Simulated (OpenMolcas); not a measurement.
# Ir⁴⁺ among point charges: CASSCF and CASPT2 levels and susceptibility, part 2 of 2

Aim: the splitting of the states of Ir⁴⁺ in the field of 6 point charges, its lowest levels with spin-orbit coupling and its magnetic susceptibility.

OpenMolcas 26.06; ANO-RCC-VTZP, DKH2, active space 5 electrons in 5 orbitals (5d), orbitals: per spin and parity. Surroundings: 6 point charges of -1.5 e arranged as a trigonal antiprism (D3d), 2.15 Å from the ion, with a polar angle of 55.8° against the regular 54.74°.

## 7. CASPT2: IPEA 0.25, imaginary shift 0.1 (closed shells correlated: 5s 5p)

File a.inp:

```
>>> COPY JOB001 $Project.JobIph
&CASPT2
Multistate=1 1
Frozen=14 16
IPEA=0.25
Imaginary=0.1
MaxIter=60
WThr=0.0 0.3 0.05
PrWF=0.5
NoMix
>>> COPY JOB002 $Project.JobIph
&CASPT2
Multistate=24 1 2 3 4 5 6 7 8 9 10 11 12 13 14 15 16 17 18 19 20 21 22
23 24
NoMult
Frozen=14 16
IPEA=0.25
Imaginary=0.1
MaxIter=60
WThr=0.0 0.3 0.05
PrWF=0.5
NoMix
>>> COPY JOB003 $Project.JobIph
&CASPT2
Multistate=75 1 2 3 4 5 6 7 8 9 10 11 12 13 14 15 16 17 18 19 20 21 22
23 24 25 26 27 28 29 30 31 32 33 34 35 36 37 38 39 40 41 42 43 44 45 46
47 48 49 50 51 52 53 54 55 56 57 58 59 60 61 62 63 64 65 66 67 68 69 70
71 72 73 74 75
NoMult
Frozen=14 16
IPEA=0.25
Imaginary=0.1
MaxIter=60
WThr=0.0 0.3 0.05
PrWF=0.5
NoMix
```

Log:

```text
Orbital specifications:
      -----------------------

      Symmetry species                           1   2
                                                ag  au
      Frozen orbitals                           14  16
      Inactive orbitals                          1   3
      Active orbitals                            5   0
      Secondary orbitals                        22  23
      Deleted orbitals                           0   0
      Number of basis functions                 42  42
Type of calculation                        SS-CASPT2
      Fock operator                              state-specific
      IPEA shift                                 0.25
      Real shift                                 0.00
      Imaginary shift                            0.10
      The input orbitals will be transformed to quasi-canonical
Reference energy:      -17816.1857524716
      E2 (Non-variational):      -0.2877943202
      Shift correction:          -0.0000825488
      E2 (Variational):          -0.2878768690
      Total energy:          -17816.4736293406
      Residual norm:              0.0000000946
      Reference weight:           0.95678
      Contributions to the CASPT2 correlation energy
      Active & Virtual Only:         -0.0518434129
      One Inactive Excited:          -0.1508447889
      Two Inactive Excited:          -0.0851061185
::    CASPT2 Root  1     Total energy: -17816.47362934
Orbital specifications:
      -----------------------

      Symmetry species                           1   2
                                                ag  au
      Frozen orbitals                           14  16
      Inactive orbitals                          1   3
      Active orbitals                            5   0
      Secondary orbitals                        22  23
      Deleted orbitals                           0   0
      Number of basis functions                 42  42
Type of calculation                        SS-CASPT2
      Fock operator                              state-specific
      IPEA shift                                 0.25
      Real shift                                 0.00
      Imaginary shift                            0.10
      The input orbitals will be transformed to quasi-canonical
Reference energy:      -17816.0717551622
      E2 (Non-variational):      -0.3022036325
      Shift correction:          -0.0001145467
      E2 (Variational):          -0.3023181792
      Total energy:          -17816.3740733414
      Residual norm:              0.0000000569
      Reference weight:           0.95238
      Contributions to the CASPT2 correlation energy
      Active & Virtual Only:         -0.0648377389
      One Inactive Excited:          -0.1499960075
      Two Inactive Excited:          -0.0873698862
Reference energy:      -17816.0717551499
      E2 (Non-variational):      -0.3022207983
      Shift correction:          -0.0001162485
      E2 (Variational):          -0.3023370467
      Total energy:          -17816.3740921966
      Residual norm:              0.0000000437
      Reference weight:           0.95229
      Contributions to the CASPT2 correlation energy
      Active & Virtual Only:         -0.0648987010
      One Inactive Excited:          -0.1499488247
      Two Inactive Excited:          -0.0873732725
::    CASPT2 Root  1     Total energy: -17816.37407334
::    CASPT2 Root  2     Total energy: -17816.37409220
::    CASPT2 Root  3     Total energy: -17816.37446335
::    CASPT2 Root  4     Total energy: -17816.36659778
::    CASPT2 Root  5     Total energy: -17816.36639401
::    CASPT2 Root  6     Total energy: -17816.36511966
::    CASPT2 Root  7     Total energy: -17816.36195231
::    CASPT2 Root  8     Total energy: -17816.36216605
::    CASPT2 Root  9     Total energy: -17816.36155736
::    CASPT2 Root 10     Total energy: -17816.34791622
::    CASPT2 Root 11     Total energy: -17816.34664371
::    CASPT2 Root 12     Total energy: -17816.34648017
::    CASPT2 Root 13     Total energy: -17816.34096154
::    CASPT2 Root 14     Total energy: -17816.34078383
::    CASPT2 Root 15     Total energy: -17816.32881100
::    CASPT2 Root 16     Total energy: -17816.32913344
::    CASPT2 Root 17     Total energy: -17816.32931574
::    CASPT2 Root 18     Total energy: -17816.28969561
::    CASPT2 Root 19     Total energy: -17816.28912864
::    CASPT2 Root 20     Total energy: -17816.28840472
::    CASPT2 Root 21     Total energy: -17816.28837562
::    CASPT2 Root 22     Total energy: -17816.28105250
::    CASPT2 Root 23     Total energy: -17816.27948452
::    CASPT2 Root 24     Total energy: -17816.27950989
Orbital specifications:
      -----------------------

      Symmetry species                           1   2
                                                ag  au
      Frozen orbitals                           14  16
      Inactive orbitals                          1   3
      Active orbitals                            5   0
      Secondary orbitals                        22  23
      Deleted orbitals                           0   0
      Number of basis functions                 42  42
Type of calculation                        SS-CASPT2
      Fock operator                              state-specific
      IPEA shift                                 0.25
      Real shift                                 0.00
      Imaginary shift                            0.10
      The input orbitals will be transformed to quasi-canonical
Reference energy:      -17816.0247916304
      E2 (Non-variational):      -0.3034564888
      Shift correction:          -0.0000988950
      E2 (Variational):          -0.3035553838
      Total energy:          -17816.3283470142
      Residual norm:              0.0000004545
      Reference weight:           0.95306
      Contributions to the CASPT2 correlation energy
      Active & Virtual Only:         -0.0661671692
      One Inactive Excited:          -0.1515847198
      Two Inactive Excited:          -0.0857045998
Reference energy:      -17816.0247063472
      E2 (Non-variational):      -0.3036491680
      Shift correction:          -0.0000998345
      E2 (Variational):          -0.3037490025
      Total energy:          -17816.3284553497
      Residual norm:              0.0000004853
      Reference weight:           0.95295
      Contributions to the CASPT2 correlation energy
      Active & Virtual Only:         -0.0663838500
      One Inactive Excited:          -0.1515428196
      Two Inactive Excited:          -0.0857224984
::    CASPT2 Root  1     Total energy: -17816.32834701
::    CASPT2 Root  2     Total energy: -17816.32845535
::    CASPT2 Root  3     Total energy: -17816.32855849
::    CASPT2 Root  4     Total energy: -17816.32061359
::    CASPT2 Root  5     Total energy: -17816.31875747
::    CASPT2 Root  6     Total energy: -17816.31881673
::    CASPT2 Root  7     Total energy: -17816.31868102
::    CASPT2 Root  8     Total energy: -17816.31604963
::    CASPT2 Root  9     Total energy: -17816.31603247
::    CASPT2 Root 10     Total energy: -17816.31546462
::    CASPT2 Root 11     Total energy: -17816.31298198
::    CASPT2 Root 12     Total energy: -17816.31277821
::    CASPT2 Root 13     Total energy: -17816.30865142
::    CASPT2 Root 14     Total energy: -17816.30223113
::    CASPT2 Root 15     Total energy: -17816.30201132
::    CASPT2 Root 16     Total energy: -17816.30228369
::    CASPT2 Root 17     Total energy: -17816.29895271
::    CASPT2 Root 18     Total energy: -17816.29878952
::    CASPT2 Root 19     Total energy: -17816.29350386
::    CASPT2 Root 20     Total energy: -17816.29213937
::    CASPT2 Root 21     Total energy: -17816.29229530
::    CASPT2 Root 22     Total energy: -17816.28505756
::    CASPT2 Root 23     Total energy: -17816.28554056
::    CASPT2 Root 24     Total energy: -17816.28526989
::    CASPT2 Root 25     Total energy: -17816.27882132
::    CASPT2 Root 26     Total energy: -17816.27716631
::    CASPT2 Root 27     Total energy: -17816.27712884
::    CASPT2 Root 28     Total energy: -17816.27560863
::    CASPT2 Root 29     Total energy: -17816.27599336
::    CASPT2 Root 30     Total energy: -17816.27585981
```

This run took 20 s in all on 1 thread, shared host.

SS-CASPT2: lowest energy less the reference's lowest, -0.2879 hartree; reference weights 0.940 to 0.957.

Spin-free states, with their symmetry labels:

| state | degeneracy | E (cm-1) | free-ion L (%) |
| --- | --- | --- | --- |
| 6A1 | 1 | 0 | S (100) |
| 4A2 | 1 | 21764 | G (73) |
| 4E | 2 | 21848 | G (73) |
| 4E | 2 | 23513 | G (95) |
| 4A1 | 1 | 23815 | G (96) |
| 4E | 2 | 24487 | G (100) |
| 4A1 | 1 | 24597 | G (100) |
| 4A1 | 1 | 27591 | D (92) |
| 4E | 2 | 27888 | D (91) |
| 4E | 2 | 29137 | D (89) |
| 4E | 2 | 31693 | P (66) |
| 4A2 | 1 | 31784 | P (73) |
| 2E | 2 | 31851 | I (58) |
| 2A1 | 1 | 31886 | I (58) |
| 2A2 | 1 | 33583 | I (78) |
| 2E | 2 | 33984 | I (82) |
| 2A2 | 1 | 34007 | I (82) |
| 2E | 2 | 34587 | I (82) |
| 2A1 | 1 | 34713 | I (82) |
| 2E | 2 | 35280 | I (91) |
| 2A1 | 1 | 36208 | I (100) |
| 2A1 | 1 | 37618 | D (43) |
| 2E | 2 | 37636 | D (44) |
| 2E | 2 | 38355 | D (70) |

With spin-orbit coupling:

| E (cm-1) | Degeneracy | Label | 2S+1 | g |
| --- | --- | --- | --- | --- |
| 0 | 2 | E1/2 | 6 | 0.13 4.87 4.87 |
| 98 | 2 | E3/2 | 6 | 0.00 0.00 5.79 |
| 130 | 2 | E1/2 | 6 | 0.90 0.90 7.85 |
| 15470 | 2 | E1/2 | 4 | 1.36 2.31 2.31 |
| 17960 | 2 | E3/2 | 4 | 0.00 0.00 2.76 |
| 18220 | 2 | E1/2 | 4 | 0.34 0.34 3.13 |
| 21870 | 2 | E1/2 | 4 | 0.59 1.48 1.48 |
| 22000 | 2 | E3/2 | 4 | 0.00 0.00 0.93 |
| 22340 | 2 | E1/2 | 4 | 2.65 2.65 2.83 |
| 22660 | 2 | E1/2 | 4 | 1.64 1.64 3.02 |
| 22700 | 2 | E3/2 | 4 | 0.00 0.00 2.15 |
| 22760 | 2 | E1/2 | 4 | 0.60 0.60 4.93 |
| 23970 | 2 | E1/2 | 4 | 0.60 0.60 0.64 |
| 24070 | 2 | E3/2 | 4 | 0.00 0.00 1.40 |
| 24470 | 2 | E1/2 | 4 | 2.79 2.79 4.28 |
| 24700 | 2 | E1/2 | 4 | 1.73 1.73 5.40 |
| 24970 | 2 | E3/2 | 4 | 0.00 0.00 3.00 |
| 25000 | 2 | E1/2 | 4 | 0.72 2.05 2.05 |
| 25330 | 2 | E1/2 | 4 | 0.12 1.33 1.33 |
| 25870 | 2 | E1/2 | 4 | 1.08 1.08 1.38 |
| 25970 | 2 | E3/2 | 4 | 0.00 0.00 2.37 |
| 26190 | 2 | E1/2 | 4 | 2.48 3.14 3.14 |
| 26260 | 2 | E3/2 | 4 | 0.00 0.00 6.35 |
| 26340 | 2 | E1/2 | 4 | 1.29 1.29 1.91 |

Powder χT (cm³ K/mol): 1.55 at 2 K, 1.65 at 5 K, 1.82 at 10 K, 2.15 at 20 K, 3.02 at 50 K, 3.68 at 100 K, 3.88 at 150 K, 3.96 at 200 K, 4.00 at 250 K, 4.02 at 300 K.

## 8. The methods side by side

A. CASSCF
B. SS-CASPT2, IPEA 0.25, imaginary shift 0.1 (closed shells correlated: 5s 5p)

| method | ground state | first gap with spin-orbit (cm-1) | χT at 300 K |
| --- | --- | --- | --- |
| A | 6A1 | 64.6 | 4.13 |
| B | 6A1 | 98.2 | 4.02 |

## 9. What came out

What follows sums up all 2 parts.

| quantity | value |
| --- | --- |
| method | SS-CASPT2, IPEA 0.25, imaginary shift 0.1 (closed shells correlated: 5s 5p) |
| spin-free ground state | 6A1, 1-fold in its orbital part |
| lowest level | 2-fold E1/2, g = 0.13, 4.87, 4.87 |
| next level | 98.2 cm⁻¹ |
| χT at 300 K | 4.02 cm³ K/mol |
| effective moment at 300 K | 5.67 μB |

Cost by method:

| method | time of its own steps | time with the reference |
| --- | --- | --- |
| A. CASSCF | 27 s | 27 s |
| B. SS-CASPT2, IPEA 0.25, imaginary shift 0.1, +5s 5p | 20 s | 46 s |

Times are of one thread on a shared host.

The spin-free ground state (6A1) comes to 100 % from free-ion S terms and keeps the highest spin of the shell. χT at 300 K is 4.02, against 4.39 cm³ K/mol for the spin alone, so spin-orbit coupling lowers it. An active space of the d shell alone favours high spin; real ions in strong fields can be low spin. CASPT2 does not keep the components of a term degenerate, and the means are used. The field of point charges can differ much from that of real complexes. With metal d orbitals alone active, the gaps between spin states are rough; where two lie within a few thousand cm-1, their order is open. This is an electrostatic model: the charges have no orbitals.
